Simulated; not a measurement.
# BH₃Br (doublet): from Hartree-Fock to the top rungs at distance B1–H4 along a hydrogen transfer = 1.310 Å, cc-pVDZ, part 2 of 2

Gaussian basis; cc-pVDZ, core rule «outside noble gas», up to 15 orbitals frozen. The steps go on from the part before.

**7. CCSDT(Q) on ROHF**

File in.yaml:

```yaml
crystal:
  periodic: [false, false, false]
  atoms:
    - {symbol: B, position_ang: [-3.016231, 0.000000, 0.000000]}
    - {symbol: H, position_ang: [-3.612964, 1.033571, 0.000000]}
    - {symbol: H, position_ang: [-3.612964, -1.033571, 0.000000]}
    - {symbol: H, position_ang: [-1.706231, 0.000000, 0.000000]}
    - {symbol: Br, position_ang: [0.520769, 0.000000, 0.000000]}
basis:
  gaussian: {orbitals: cc-pVDZ}
magnetization: {spin_polarized: false, initial_magnetization: 1}
correlation: {method: ccsdt_q, electrons: outside_noble_gas}
```

Command:

```bash
$ dft run in.yaml --threads 1 --pin off --events-out ev --progress --plain --max-ram 2393MiB
```

Log, shortened:

```text
Functional definition: HF
  name "HF"
  cite "Fock, Z. Phys. 61, 126 (1930) doi:10.1007/BF01340294"
  parent pbe
[...]
1045 factors; integrals over basis functions are off by at most 2.3e-7 eV
[...]
mean field -70715.41821852 eV, -2598.7436868985 hartree, gradient 6.2e-7 eV, S^2 0.750000; 13 other end points of the search recorded, 0 dependent functions left out
[...]
determinant -70715.41821852 eV, -2598.7436868985 hartree, with singles and doubles -70721.72986696 eV, -2598.9756357006 hartree
determinant -70715.05971490 eV, -2598.7305121335 hartree, with singles and doubles -70721.34572346 eV, -2598.9615186875 hartree
determinant -70715.04906831 eV, -2598.7301208784 hartree, with singles and doubles -70721.33597590 eV, -2598.9611604711 hartree
determinant -70715.41821852 eV, -2598.7436868985 hartree, with singles and doubles -70721.72986809 eV, -2598.9756357422 hartree
determinant -70715.05971490 eV, -2598.7305121335 hartree, with singles and doubles -70721.34569618 eV, -2598.9615176848 hartree
determinant -70715.04906831 eV, -2598.7301208784 hartree, with singles and doubles -70721.33595510 eV, -2598.9611597067 hartree
15 core orbitals not correlated: weight in the atoms' cores, before any rotation towards them, 1.000 or more for the frozen orbitals, at most 0.000 for the correlated occupied ones
reference -70715.41821852 eV, -2598.7436868985 hartree; 7, 6 occupied and 34, 35 virtual orbitals, 1045 factors
second order -5.22508728 eV of doubles, -0.06780374 eV of singles
cycle   1  -6.07398873 eV  change   -7.8e-1 eV  update   6.0e-2
[...]
cycle  16  -6.41148690 eV  change    5.8e-7 eV  update   1.5e-6
perturbative correction -0.00567133 eV, -0.0002084174 hartree
Total energy: -70721.83537674 eV, -2598.9795131136 hartree
```

Wall time 35 s (1 thread of Intel Xeon 6975P-C, shared host); peak memory 0.72 GiB.

From the report: correlation -6.4172 eV; T1 0.013; largest double amplitude 0.05.

**8. CCSDT(Q) on UHF**

Changes to in.yaml since step 7:

```diff
@@ -10,3 +10,3 @@
   gaussian: {orbitals: cc-pVDZ}
-magnetization: {spin_polarized: false, initial_magnetization: 1}
+magnetization: {spin_polarized: true, initial_magnetization: 1}
 correlation: {method: ccsdt_q, electrons: outside_noble_gas}
```

Launched as before.

Log, shortened:

```text
Functional definition: HF
  name "HF"
  cite "Fock, Z. Phys. 61, 126 (1930) doi:10.1007/BF01340294"
  parent pbe
[...]
1045 factors; integrals over basis functions are off by at most 2.3e-7 eV
[...]
mean field -70715.52538261 eV, -2598.7476251061 hartree, gradient 1.6e-6 eV, S^2 0.759261; 13 other end points of the search recorded, 0 dependent functions left out
determinant -70715.52538261 eV, -2598.7476251061 hartree, with singles and doubles -70721.73387101 eV, -2598.9757828468 hartree
determinant -70715.15488271 eV, -2598.7340094862 hartree, with singles and doubles -70721.34990451 eV, -2598.9616723380 hartree
determinant -70715.14421319 eV, -2598.7336173883 hartree, with singles and doubles -70721.34015141 eV, -2598.9613139183 hartree
determinant -70715.52538261 eV, -2598.7476251061 hartree, with singles and doubles -70721.73387662 eV, -2598.9757830528 hartree
determinant -70715.15488271 eV, -2598.7340094862 hartree, with singles and doubles -70721.34987320 eV, -2598.9616711873 hartree
determinant -70715.14421319 eV, -2598.7336173883 hartree, with singles and doubles -70721.34012633 eV, -2598.9613129967 hartree
15 core orbitals not correlated: weight in the atoms' cores, before any rotation towards them, 1.000 or more for the frozen orbitals, at most 0.000 for the correlated occupied ones
reference -70715.52538261 eV, -2598.7476251061 hartree; 7, 6 occupied and 34, 35 virtual orbitals, 1045 factors
second order -5.17200137 eV of doubles, -0.00000000 eV of singles
cycle   1  -5.96226399 eV  change   -7.9e-1 eV  update   6.1e-2
[...]
cycle  16  -6.30629736 eV  change   -5.6e-7 eV  update   1.4e-6
perturbative correction -0.00559490 eV, -0.0002056086 hartree
Total energy: -70721.83727487 eV, -2598.9795828683 hartree
```

Run time: 29 s. Hardware: 1 thread of Intel Xeon 6975P-C, shared host; peak memory 0.57 GiB.

From the report: ⟨S²⟩ of the determinant 0.759 (pure doublet: 0.75); correlation -6.3119 eV; T1 0.009; largest double amplitude 0.05.

**9. CASSCF and MRCISD+Q, 3 electrons in 3 orbitals**

Changes to in.yaml since step 8:

```diff
@@ -10,3 +10,3 @@
   gaussian: {orbitals: cc-pVDZ}
-magnetization: {spin_polarized: true, initial_magnetization: 1}
-correlation: {method: ccsdt_q, electrons: outside_noble_gas}
+magnetization: {spin_polarized: false, initial_magnetization: 1}
+correlation: {method: fic_mrcisd_q, electrons: outside_noble_gas, active_space: {window: {electrons: 3, orbitals: 3}}}
```

Same command.

Log, shortened:

```text
Functional definition: HF
  name "HF"
  cite "Fock, Z. Phys. 61, 126 (1930) doi:10.1007/BF01340294"
  parent pbe
[...]
574 factors; integrals over basis functions are off by at most 1.2e-3 eV
[...]
mean field -70715.41819135 eV, -2598.7436859001 hartree, gradient 2.1e-6 eV, S^2 0.750000; 13 other end points of the search recorded, 0 dependent functions left out
reference -70715.41819135 eV, -2598.7436859001 hartree; 22, 21 occupied and 34, 35 virtual orbitals, 574 factors
state -70715.84367864 eV, -2598.7593222694 hartree
contracted CI cycle   1: correlation 0.00000000 eV, 0.0000000000 hartree, residual 1.89e1 eV
contracted CI cycle   2: correlation -5.35849417 eV, -0.1969210288 hartree, residual 2.52e0 eV
contracted CI cycle   3: correlation -5.46536758 eV, -0.2008485541 hartree, residual 5.17e-1 eV
contracted CI cycle   4: correlation -5.46968086 eV, -0.2010070641 hartree, residual 1.26e-1 eV
contracted CI cycle   5: correlation -5.46995822 eV, -0.2010172570 hartree, residual 3.62e-2 eV
contracted CI cycle   6: correlation -5.46998214 eV, -0.2010181361 hartree, residual 1.21e-2 eV
contracted CI cycle   7: correlation -5.46998502 eV, -0.2010182417 hartree, residual 4.20e-3 eV
contracted CI cycle   8: correlation -5.46998535 eV, -0.2010182539 hartree, residual 1.37e-3 eV
state -70715.84367864 eV, -2598.7593222694 hartree; corrected -70721.81776859 eV, -2598.9788660258 hartree
Total energy: -70721.81776859 eV, -2598.9788660258 hartree
```

It took 3.8 s on 1 thread of Intel Xeon 6975P-C, shared host.

From the report: 9 determinants; active occupations 1.98, 1.00, 0.02.

**10. CASSCF and NEVPT2, 3 electrons in 3 orbitals**

Changes to in.yaml since step 9:

```diff
@@ -11,2 +11,2 @@
 magnetization: {spin_polarized: false, initial_magnetization: 1}
-correlation: {method: fic_mrcisd_q, electrons: outside_noble_gas, active_space: {window: {electrons: 3, orbitals: 3}}}
+correlation: {method: sc_nevpt2, electrons: outside_noble_gas, active_space: {window: {electrons: 3, orbitals: 3}}}
```

Same command.

Log, shortened:

```text
Functional definition: HF
  name "HF"
  cite "Fock, Z. Phys. 61, 126 (1930) doi:10.1007/BF01340294"
  parent pbe
[...]
574 factors; integrals over basis functions are off by at most 1.2e-3 eV
[...]
mean field -70715.41819135 eV, -2598.7436859001 hartree, gradient 2.1e-6 eV, S^2 0.750000; 13 other end points of the search recorded, 0 dependent functions left out
reference -70715.41819135 eV, -2598.7436859001 hartree; 22, 21 occupied and 34, 35 virtual orbitals, 574 factors
state -70715.84367864 eV, -2598.7593222694 hartree
state -70715.84367864 eV, -2598.7593222694 hartree; corrected -70720.72032148 eV, -2598.9385355884 hartree
Total energy: -70720.72032148 eV, -2598.9385355884 hartree
```

It took 3.6 s on 1 thread of Intel Xeon 6975P-C, shared host.

From the report: 9 determinants; active occupations 1.98, 1.00, 0.02.

**11. CASSCF and NEVPT2, 13 electrons in 11 orbitals**

Changes to in.yaml since step 10:

```diff
@@ -11,2 +11,2 @@
 magnetization: {spin_polarized: false, initial_magnetization: 1}
-correlation: {method: sc_nevpt2, electrons: outside_noble_gas, active_space: {window: {electrons: 3, orbitals: 3}}}
+correlation: {method: sc_nevpt2, electrons: outside_noble_gas, active_space: {window: {electrons: 13, orbitals: 11}, shells: [{species: B, l: s, shell: 2}, {species: B, l: p, shell: 2}, {species: Br, l: s, shell: 4}, {species: Br, l: p, shell: 4}, {species: H, l: s, shell: 1}]}}
```

Same command.

Log, shortened:

```text
Functional definition: HF
  name "HF"
  cite "Fock, Z. Phys. 61, 126 (1930) doi:10.1007/BF01340294"
  parent pbe
[...]
1045 factors; integrals over basis functions are off by at most 2.3e-7 eV
[...]
mean field -70715.41821852 eV, -2598.7436868985 hartree, gradient 6.2e-7 eV, S^2 0.750000; 13 other end points of the search recorded, 0 dependent functions left out
reference -70715.41821852 eV, -2598.7436868985 hartree; 22, 21 occupied and 34, 35 virtual orbitals, 1045 factors
state -70716.83460306 eV, -2598.7957380705 hartree
state -70716.83460306 eV, -2598.7957380705 hartree; corrected -70720.54035218 eV, -2598.9319218387 hartree
Total energy: -70720.54035218 eV, -2598.9319218387 hartree
Checks for a lower state left out: starts, orbital_swaps
```

It took 11 s on 1 thread of Intel Xeon 6975P-C, shared host.

From the report: 38,280 determinants; active occupations 2.00, 2.00, 2.00, 1.98, 1.98, 1.97, 1.00, 0.02, 0.02, 0.02, 0.01.

**12. Natural occupations**

Natural occupations of the CASSCF valence state about the gap (report; correlated orbitals 3 to 11): 2.000, 1.979, 1.979, 1.975, 1.001, 0.025, 0.017, 0.017, 0.008. The count of effectively unpaired electrons, Σ n²(2 − n)², is 1.01; a single determinant of this spin has 1.

**13. Misses and costs**

The yardstick is UCCSDT(Q), where the cluster series has nearly closed. Rows without a time come out of other runs: HF, MP2 and CCSD of CCSD(T), CCSDT of CCSDT(Q), CASSCF and MRCISD of the multireference runs. The times of RCCSD(T), UCCSD(T) include forces.

Differences are taken before rounding.

| method | energy from the lowest RHF (kJ/mol) | from UCCSDT(Q) (kJ/mol) | time |
| --- | --- | --- | --- |
| RHF | 0.0 | +619.3 |  |
| UHF | -10.3 | +609.0 |  |
| RMP2 | -510.7 | +108.7 |  |
| UMP2 | -509.4 | +110.0 |  |
| CISD | -562.6 | +56.7 | 3.7 s |
| RCCSD | -609.0 | +10.4 |  |
| UCCSD | -609.4 | +10.0 |  |
| RCCSD(T) | -617.0 | +2.3 | 9 s |
| UCCSD(T) | -617.2 | +2.1 | 8 s |
| BCCD(T) | -617.0 | +2.3 | 6.5 s |
| RCCSDT | -618.6 | +0.7 |  |
| UCCSDT | -618.8 | +0.5 |  |
| RCCSDT(Q) | -619.2 | +0.2 | 35 s |
| UCCSDT(Q) | -619.3 | 0 | 29 s |
| CASSCF pair | -41.1 | +578.3 |  |
| NEVPT2 pair | -511.6 | +107.8 | 3.6 s |
| MRCISD pair | -568.8 | +50.5 |  |
| MRCISD+Q pair | -617.5 | +1.9 | 3.8 s |
| CASSCF valence | -136.7 | +482.7 |  |
| NEVPT2 valence | -494.2 | +125.1 | 11 s |

Among the levels timed on like hardware and quicker than the yardstick, those that no quicker one beats, quickest first: NEVPT2 pair (3.6 s, +107.8 kJ/mol); CISD (3.7 s, +56.7 kJ/mol); MRCISD+Q pair (3.8 s, +1.9 kJ/mol).

**14. Outcome**

The summary covers parts 1 to 2.

| quantity | value |
| --- | --- |
| UCCSDT(Q) below the RHF energy | -6.4191 eV |
| RMP2 from UCCSDT(Q) | +108.7 kJ/mol |
| UMP2 from UCCSDT(Q) | +110.0 kJ/mol |
| RCCSD from UCCSDT(Q) | +10.4 kJ/mol |
| RCCSD(T) from UCCSDT(Q) | +2.3 kJ/mol |
| UCCSD(T) from UCCSDT(Q) | +2.1 kJ/mol |
| RCCSDT(Q) from UCCSDT(Q) | +0.2 kJ/mol |
| NEVPT2 pair from UCCSDT(Q) | +107.8 kJ/mol |
| MRCISD+Q pair from UCCSDT(Q) | +1.9 kJ/mol |
| NEVPT2 valence from UCCSDT(Q) | +125.1 kJ/mol |
| levels within 1 kcal/mol (43 meV) | RCCSD(T), UCCSD(T), BCCD(T), RCCSDT, UCCSDT, RCCSDT(Q), MRCISD+Q pair |
| T1 diagnostic | 0.013 |
| effectively unpaired electrons | 1.01 |

RCCSD(T) misses by +2.3 kJ/mol, 0.4 % of the correlation energy. One determinant dominates. Of the multireference levels listed MRCISD+Q pair comes nearest in total energy (+1.9 kJ/mol), which doesn't show that its space is the better one. These misses are within one basis, not against nature; the frozen cores of restricted and unrestricted runs differ, which can shift their rows.

MRCISD+Q pair reaches 1.9 kJ/mol from the reference in 3.8 s, where UCCSDT(Q) took 29 s; the quickest level in the cost chart, NEVPT2 pair, takes 3.6 s and misses by 107.8 kJ/mol.
